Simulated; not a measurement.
The system is VOs.

```
Os V
1.0
     2.76341    0.00000    0.00000
    -1.38171    2.39318    0.00000
     0.00000    0.00000    4.25802
Os V
1 1
Direct
  0.00000 0.00000 0.50000
  0.66667 0.33333 0.00000
```

The cell comes from a database or a generator and needn't be the stable form of this composition.

Alike in all runs: program unnamed; functional PBE; potentials or basis built-in PAW; cutoff 420 eV (not typed: the program's choice for these potentials); k mesh 9 × 9 × 5; occupations fermi-dirac, width 0.05 eV.

Starts and where they ended:

```tsv
start	free energy over the lowest (meV/atom)	net moment (μB)	site or absolute moments (μB)	gap
collinear spin, ferromagnetic start of up to 1.47 μB; fixed moment 2.2	134.0	2.20	Os +0.24; V +1.56	-
collinear spin, ferromagnetic start of up to 4 μB; fixed moment 6	2475.0	6.00	Os +2.04; V +2.84	-
collinear spin, ferromagnetic start of up to 2 μB; fixed moment 3	356.7	3.00	Os +0.55; V +1.90	-
collinear spin, ferromagnetic start of up to 3 μB; fixed moment 4.5	1163.5	4.50	Os +1.19; V +2.50	-
collinear spin, ferromagnetic start of up to 0.53 μB; fixed moment 0.8	0.5	0.80	Os -0.02; V +0.66	-
collinear spin, program default start; fixed moment 0	0.0	0.00	-	-
collinear spin, ferromagnetic start of up to 1 μB; fixed moment 1.5	27.5	1.50	Os +0.04; V +1.17	-
collinear spin, ferromagnetic start of up to 2.53 μB; fixed moment 3.8	730.1	3.80	Os +0.85; V +2.27	-
```

All polarised runs hold their moment fixed, so the table maps the energy against it. A still lower state may exist.

Caveats: the total moment is fixed, so each spin has its own Fermi level.

Cost: 8 timed runs behind this (PBE single point; inputs of 2 atoms) took 1.7 to 3.2 s of wall time each (median 2.7 s), on 2 threads of Arm Neoverse V1. Launch command: `dft run input.yaml --threads 2 --pin off --max-ram 5632MiB --backend cpu --events-out ev --progress --plain --runs-dir out`. The hosts were shared, and the program was a development build.
